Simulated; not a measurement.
**C3H10BN: a spread of methods and bases**

How do the results and run time of C3H10BN respond when the settings are drawn wide?

Computed with an electronic-structure code, Gaussian basis. Level: the settings change from run to run.

### Step 1. The geometry

The geometry comes from an earlier relaxation with PBE0-D4 in a triple-zeta def2 set; it is a stationary point, not always the lowest conformer.

SMILES `CBN(C)C`, 15 atoms, charge 0, spin multiplicity 1.

Atoms are counted from 1 here; the program's logs count them from 0.

Bond lengths: C1–B2 1.570 Å, C1–H6 1.096 Å, C1–H7 1.096 Å, C1–H8 1.092 Å, B2–N3 1.395 Å, B2–H9 1.204 Å, N3–C4 1.445 Å, N3–C5 1.443 Å, C4–H10 1.088 Å, C4–H11 1.097 Å, C4–H12 1.097 Å, C5–H13 1.087 Å, C5–H14 1.097 Å, C5–H15 1.097 Å. Angles: B2–C1–H6 109.5°, B2–C1–H7 109.5°, B2–C1–H8 116.7°, H6–C1–H7 105.2°, H6–C1–H8 107.7°, H7–C1–H8 107.7°, C1–B2–N3 125.7°, C1–B2–H9 118.8°, N3–B2–H9 115.6°, B2–N3–C4 122.2°, B2–N3–C5 125.5°, C4–N3–C5 112.2°, N3–C4–H10 109.8°, N3–C4–H11 111.0°, N3–C4–H12 111.0°, H10–C4–H11 108.8°, H10–C4–H12 108.8°, H11–C4–H12 107.5° and more.

### Step 2. r2SCANh/ANO-RCC-VTZP

File in.yaml:

```yaml
crystal:
  periodic: [false, false, false]
  atoms:
    - {symbol: C, position_ang: [-1.962712, 0.400356, -0.812386]}
    - {symbol: B, position_ang: [-0.685392, -0.497951, -0.651723]}
    - {symbol: N, position_ang: [0.432197, -0.191258, 0.124389]}
    - {symbol: C, position_ang: [1.571255, -1.075373, 0.218469]}
    - {symbol: C, position_ang: [0.603220, 1.005570, 0.913012]}
    - {symbol: H, position_ang: [-2.121290, 0.623332, -1.873577]}
    - {symbol: H, position_ang: [-2.848639, -0.165020, -0.501596]}
    - {symbol: H, position_ang: [-1.967543, 1.347983, -0.270322]}
    - {symbol: H, position_ang: [-0.639170, -1.548829, -1.236957]}
    - {symbol: H, position_ang: [1.401439, -1.962750, -0.388587]}
    - {symbol: H, position_ang: [1.742823, -1.385456, 1.256511]}
    - {symbol: H, position_ang: [2.484076, -0.577906, -0.131379]}
    - {symbol: H, position_ang: [-0.265443, 1.653852, 0.826963]}
    - {symbol: H, position_ang: [0.746296, 0.757243, 1.971511]}
    - {symbol: H, position_ang: [1.487083, 1.565506, 0.584672]}
basis:
  gaussian: {orbitals: ANO-RCC-VTZP}
hamiltonian: {xc: {name: r2SCANh}}
```

Launch:

```bash
$ dft run in.yaml --threads 2 --pin off --events-out ev --progress --plain --max-ram 32768MiB --backend cpu
```

The log of the run:

```text
Functional definition: r2SCANh
  name "r2SCANh"
  cite "Bursch, Neugebauer, Ehlert & Grimme, J. Chem. Phys. 156, 134105 (2022) doi:10.1063/5.0086040"
  cite "Furness, Kaplan, Ning, Perdew & Sun, J. Phys. Chem. Lett. 11, 8208 (2020) doi:10.1021/acs.jpclett.0c02405"
  cite "Furness, Kaplan, Ning, Perdew & Sun, J. Phys. Chem. Lett. 11, 9248 (2020) doi:10.1021/acs.jpclett.0c03077"
  parent r2scan
  parameter a = 0.1
  parameter k0 = 0.174
  parameter k1 = 0.065
  parameter a1 = 4.9479
  exchange = (1 - a)*r2scan_x(k0 = k0, k1 = k1, a1 = a1) + a*exact_x
  correlation = r2scan_c
1732 factors; their error is unknown
mean field evaluation 1: about -5430.0006 eV, gradient 7.4e1 eV
mean field evaluation 2: about -5421.0371 eV, gradient 9.4e1 eV
mean field evaluation 4: about -5442.3536 eV, gradient 4.8e0 eV
mean field evaluation 8: about -5442.4167 eV, gradient 1.0e-1 eV
mean field evaluation 16: about -5442.3823 eV, gradient 1.2e-4 eV
mean field -5442.38234509 eV, -200.0038622029 hartree, gradient 2.8e-5 eV, S^2 0.000000; 0 other end points of the search recorded, 0 dependent functions left out
reference -5442.38236266 eV, -200.0038628485 hartree; 20, 20 occupied and 270, 270 virtual orbitals, 1732 factors
Total energy: -5442.38236266 eV, -200.0038628485 hartree
Relativity: scalar
```

Run time: 18 s. Hardware: 2 threads, shared host; peak memory 0.8 GiB.

### Step 3. rPW86-PBE/def2-SVP

This run has multiplicity 3, density fitting with cc-pVTZ-jkfit, D3(BJ) with three-body dispersion.

in.yaml: that of step 2 with these lines changed.

```diff
@@ -19,3 +19,5 @@
 basis:
-  gaussian: {orbitals: ANO-RCC-VTZP}
-hamiltonian: {xc: {name: r2SCANh}}
+  gaussian: {orbitals: def2-SVP, fitting: {mean_field: cc-pVTZ-jkfit}}
+magnetization: {spin_polarized: true, initial_magnetization: 2}
+hamiltonian: {xc: {name: rPW86-PBE}, dispersion: d3bjatm}
+output: {forces: true}
```

Launched as before.

The log of the run, cut to the lines that bear on the results:

```text
Functional definition: rPW86-PBE
  name "rPW86-PBE"
  cite "Murray, Lee & Langreth, J. Chem. Theory Comput. 5, 2754 (2009) doi:10.1021/ct900365q"
  cite "Perdew, Burke & Ernzerhof, Phys. Rev. Lett. 77, 3865 (1996) doi:10.1103/PhysRevLett.77.3865"
  parent pbe
[...]
695 factors; integrals over basis functions are off by at most 1.1e-1 eV
[...]
mean field -5444.34359289 eV, -200.0759367300 hartree, gradient 7.6e-6 eV, S^2 2.005620; 7 other end points of the search recorded, 0 dependent functions left out
[...]
reference -5444.34370609 eV, -200.0759408901 hartree; 21, 19 occupied and 99, 101 virtual orbitals, 695 factors
Total energy: -5444.62876228 eV, -200.0864165120 hartree
Atom 0 at    -1.962712     0.400356    -0.812386 Å, force     0.425497    -0.107617    -0.127090 eV/Å
Atom 1 at    -0.685392    -0.497951    -0.651723 Å, force    -5.177843    -1.892872    -3.805082 eV/Å
[...]
Atom 5 at    -2.121290     0.623332    -1.873577 Å, force    -0.354333     0.357738    -0.541766 eV/Å
Atom 6 at    -2.848639    -0.165020    -0.501596 Å, force    -0.621268    -0.199010     0.165395 eV/Å
Atom 7 at    -1.967543     1.347983    -0.270322 Å, force    -0.052614     0.592429     0.241237 eV/Å
Atom 8 at    -0.639170    -1.548829    -1.236957 Å, force     0.035096    -0.449954     0.045841 eV/Å
Atom 9 at     1.401439    -1.962750    -0.388587 Å, force    -0.157698    -0.339302    -0.260617 eV/Å
Atom 10 at     1.742823    -1.385456     1.256511 Å, force     0.040196    -0.054029     0.589397 eV/Å
Atom 11 at     2.484076    -0.577906    -0.131379 Å, force     0.493262     0.351843    -0.084762 eV/Å
Atom 12 at    -0.265443     1.653852     0.826963 Å, force    -0.419308     0.227311    -0.094733 eV/Å
Atom 13 at     0.746296     0.757243     1.971511 Å, force     0.181102    -0.144041     0.588383 eV/Å
Atom 14 at     1.487083     1.565506     0.584672 Å, force     0.570047     0.199332    -0.195039 eV/Å
Dipole moment:     0.927825     0.296226     0.668415 e Å
```

It took 30 s on 2 threads, shared host.

Largest force 7.923 eV/Å, dipole 5.67 D, ⟨S²⟩ 2.006.

### Step 4. wB97X/6-31G*

Set apart from the defaults: atoms shaken by 0.15 Å, a point charge of -1.00 e beside it.

File in.yaml:

```yaml
crystal:
  periodic: [false, false, false]
  atoms:
    - {symbol: C, position_ang: [-1.812249, 0.301994, -1.182945]}
    - {symbol: B, position_ang: [-0.786520, -0.715376, -0.213996]}
    - {symbol: N, position_ang: [0.529535, -0.212186, 0.127362]}
    - {symbol: C, position_ang: [1.614785, -0.922505, 0.472244]}
    - {symbol: C, position_ang: [0.676492, 0.834096, 1.126686]}
    - {symbol: H, position_ang: [-2.220182, 0.558130, -1.957538]}
    - {symbol: H, position_ang: [-2.709329, -0.230850, -0.236906]}
    - {symbol: H, position_ang: [-2.065842, 1.211671, -0.254505]}
    - {symbol: H, position_ang: [-0.627872, -1.612088, -1.001075]}
    - {symbol: H, position_ang: [1.377573, -1.865158, -0.413495]}
    - {symbol: H, position_ang: [1.916990, -1.585400, 1.219044]}
    - {symbol: H, position_ang: [2.595735, -0.374387, -0.149295]}
    - {symbol: H, position_ang: [-0.268666, 1.568080, 0.788314]}
    - {symbol: H, position_ang: [0.770398, 0.826833, 2.205682]}
    - {symbol: H, position_ang: [1.488608, 1.566547, 0.600541]}
basis:
  gaussian: {orbitals: "6-31G*", point_charges: [{charge: -1.00, position_ang: [6.160, -0.207, -0.857]}]}
hamiltonian: {xc: {name: wB97X}}
output: {forces: true}
```

Same command.

The log of the run, cut to the lines that bear on the results:

```text
Functional definition: wB97X
  name "wB97X"
  cite "Chai & Head-Gordon, J. Chem. Phys. 128, 084106 (2008) doi:10.1063/1.2834918"
  cite "Becke, J. Chem. Phys. 107, 8554 (1997) doi:10.1063/1.475007"
[...]
  # The coefficients of nought are those of the uniform gas.
[...]
      + exact_x_lr(omega)
[...]
      + integral(e_c_pw_opposite_spin*poly(b97_u_opposite, 1, cos1, cos2, cos3, cos4))
1030 factors; integrals over basis functions are off by at most 8.3e-4 eV
287 factors; integrals over basis functions are off by at most 4.9e-6 eV
[...]
mean field -5430.70431879 eV, -199.5747026518 hartree, gradient 6.0e-5 eV, S^2 0.000000; 0 other end points of the search recorded, 0 dependent functions left out
[...]
reference -5430.70429465 eV, -199.5747017649 hartree; 20, 20 occupied and 75, 75 virtual orbitals, 1030 factors
Total energy: -5430.70429465 eV, -199.5747017649 hartree
[...]
Atom 5 at    -2.220182     0.558130    -1.957538 Å, force    -4.708538     1.993940    -9.399772 eV/Å
Atom 6 at    -2.709329    -0.230850    -0.236906 Å, force     1.052662     0.390699    -3.144342 eV/Å
Atom 7 at    -2.065842     1.211671    -0.254505 Å, force     1.293456    -1.044012    -3.424378 eV/Å
Atom 8 at    -0.627872    -1.612088    -1.001075 Å, force    -0.344779    -1.366942     1.128133 eV/Å
Atom 9 at     1.377573    -1.865158    -0.413495 Å, force     1.680896     1.694301     2.213069 eV/Å
Atom 10 at     1.916990    -1.585400     1.219044 Å, force    -0.142304    -0.005518     2.750646 eV/Å
Atom 11 at     2.595735    -0.374387    -0.149295 Å, force    -2.376972    -1.678640     2.511681 eV/Å
Atom 12 at    -0.268666     1.568080     0.788314 Å, force     1.885965    -1.407274     1.826760 eV/Å
Atom 13 at     0.770398     0.826833     2.205682 Å, force     0.068441    -1.209537     0.145709 eV/Å
Atom 14 at     1.488608     1.566547     0.600541 Å, force    -1.122513    -1.750540     2.067779 eV/Å
Dipole moment:     0.342669     0.042946     0.353894 e Å
```

Run time: 6.5 s. Hardware: 2 threads, shared host.

Largest force 20.312 eV/Å, dipole 2.38 D.

### Step 5. B2PLYP/cc-pVTZ-DK

Set apart from the defaults: charge -1, multiplicity 2, atoms shaken by 0.08 Å, a grid of angular degree 47, a point charge of 1.00 e beside it, high accuracy.

File in.yaml:

```yaml
crystal:
  periodic: [false, false, false]
  atoms:
    - {symbol: C, position_ang: [-1.988529, 0.336099, -0.783434]}
    - {symbol: B, position_ang: [-0.767344, -0.590314, -0.685097]}
    - {symbol: N, position_ang: [0.477575, -0.182090, 0.116881]}
    - {symbol: C, position_ang: [1.447972, -1.185908, 0.104034]}
    - {symbol: C, position_ang: [0.643788, 1.005033, 0.892366]}
    - {symbol: H, position_ang: [-2.185981, 0.532411, -1.869592]}
    - {symbol: H, position_ang: [-2.779094, -0.238559, -0.391379]}
    - {symbol: H, position_ang: [-1.939675, 1.202578, -0.284298]}
    - {symbol: H, position_ang: [-0.796276, -1.617592, -1.322245]}
    - {symbol: H, position_ang: [1.382941, -2.006845, -0.446031]}
    - {symbol: H, position_ang: [1.774082, -1.425607, 1.200523]}
    - {symbol: H, position_ang: [2.494481, -0.648011, 0.042627]}
    - {symbol: H, position_ang: [-0.290357, 1.633347, 0.814342]}
    - {symbol: H, position_ang: [0.665165, 0.809470, 1.930711]}
    - {symbol: H, position_ang: [1.435624, 1.567627, 0.552943]}
basis:
  gaussian: {orbitals: cc-pVTZ-DK, final_grid: {core_spheres: 20, valence_spheres: 16, degree: 47}, point_charges: [{charge: 1.00, position_ang: [6.047, 0.038, 0.057]}]}
total_charge: -1
magnetization: {spin_polarized: true, initial_magnetization: 1}
hamiltonian: {xc: {name: B2PLYP}}
accuracy: high
```

Launched as before.

The log of the run, cut to the lines that bear on the results:

```text
Functional definition: B2PLYP
  name "B2PLYP"
  cite "Grimme, J. Chem. Phys. 124, 034108 (2006) doi:10.1063/1.2148954"
  cite "Becke, Phys. Rev. A 38, 3098 (1988) doi:10.1103/PhysRevA.38.3098"
  cite "Lee, Yang & Parr, Phys. Rev. B 37, 785 (1988) doi:10.1103/PhysRevB.37.785"
[...]
5350 factors; integrals over basis functions are off by at most 2.1e-8 eV
[...]
mean field -5431.80424439 eV, -199.6151241723 hartree, gradient 6.0e-8 eV, S^2 0.752225; 3 other end points of the search recorded, 0 dependent functions left out
5 core orbitals not correlated: weight in the atoms' cores, before any rotation towards them, 1.000 or more for the frozen orbitals, at most 0.000 for the correlated occupied ones
reference -5431.80427489 eV, -199.6151252929 hartree; 16, 15 occupied and 269, 270 virtual orbitals, 5350 factors
second order -28.90250450 eV of doubles, -0.00000000 eV of singles
Total energy: -5439.60795110 eV, -199.9019051043 hartree
Relativity: scalar
```

Wall time 2 min (2 threads, shared host); peak memory 2.9 GiB.

⟨S²⟩ 0.752.

### Step 6. PBE/cc-pVTZ

Options: charge -1, multiplicity 2, restricted open-shell orbitals, atoms shaken by 0.15 Å, D4 dispersion, high accuracy.

File in.yaml:

```yaml
crystal:
  periodic: [false, false, false]
  atoms:
    - {symbol: C, position_ang: [-1.871467, 0.521422, -0.812555]}
    - {symbol: B, position_ang: [-0.809922, -0.397950, -0.521025]}
    - {symbol: N, position_ang: [0.485066, -0.192158, 0.257345]}
    - {symbol: C, position_ang: [1.569645, -1.187198, 0.168993]}
    - {symbol: C, position_ang: [0.588739, 1.178945, 0.827303]}
    - {symbol: H, position_ang: [-2.338669, 0.547844, -1.750543]}
    - {symbol: H, position_ang: [-3.030960, -0.259192, -0.536838]}
    - {symbol: H, position_ang: [-1.933882, 1.401047, -0.327340]}
    - {symbol: H, position_ang: [-0.387620, -1.772500, -1.335736]}
    - {symbol: H, position_ang: [1.234407, -1.903625, -0.312154]}
    - {symbol: H, position_ang: [1.891356, -1.309222, 1.245088]}
    - {symbol: H, position_ang: [2.433555, -0.760746, -0.062286]}
    - {symbol: H, position_ang: [-0.363976, 1.693031, 0.907362]}
    - {symbol: H, position_ang: [0.469006, 0.553211, 2.211044]}
    - {symbol: H, position_ang: [1.856157, 1.686699, 0.474260]}
basis:
  gaussian: {orbitals: cc-pVTZ}
total_charge: -1
magnetization: {spin_polarized: false, initial_magnetization: 1}
hamiltonian: {xc: {name: PBE}, dispersion: d4}
accuracy: high
```

Launched as before.

The log of the run:

```text
Functional definition: PBE
  name "PBE"
  cite "Perdew, Burke & Ernzerhof, Phys. Rev. Lett. 77, 3865 (1996) doi:10.1103/PhysRevLett.77.3865"
  parent pbe
  parameter kappa = 0.804
  parameter beta = 0.06672455060314922
  exchange = pbe_x(kappa = kappa, mu = beta*pi^2/3)
  correlation = pbe_c(beta = beta)
5367 factors; integrals over basis functions are off by at most 1.9e-8 eV
mean field evaluation 1: about -5415.4601 eV, gradient 6.8e1 eV
mean field evaluation 2: about -5415.4449 eV, gradient 6.8e1 eV
mean field evaluation 4: about -5420.9425 eV, gradient 4.3e1 eV
mean field evaluation 8: about -5427.3025 eV, gradient 3.9e0 eV
mean field evaluation 16: about -5427.3848 eV, gradient 9.5e-3 eV
mean field evaluation 32: about -5426.9227 eV, gradient 6.6e0 eV
mean field evaluation 64: about -5407.9575 eV, gradient 7.0e1 eV
mean field -5427.38484009 eV, -199.4527140598 hartree, gradient 3.9e-8 eV, S^2 0.750000; 6 other end points of the search recorded, 0 dependent functions left out
reference -5427.38484471 eV, -199.4527142294 hartree; 21, 20 occupied and 269, 270 virtual orbitals, 5367 factors
Total energy: -5427.77507688 eV, -199.4670549973 hartree
```

Wall time 89 s (2 threads, shared host); peak memory 2.8 GiB.

(Continued in part 2 of 2.)
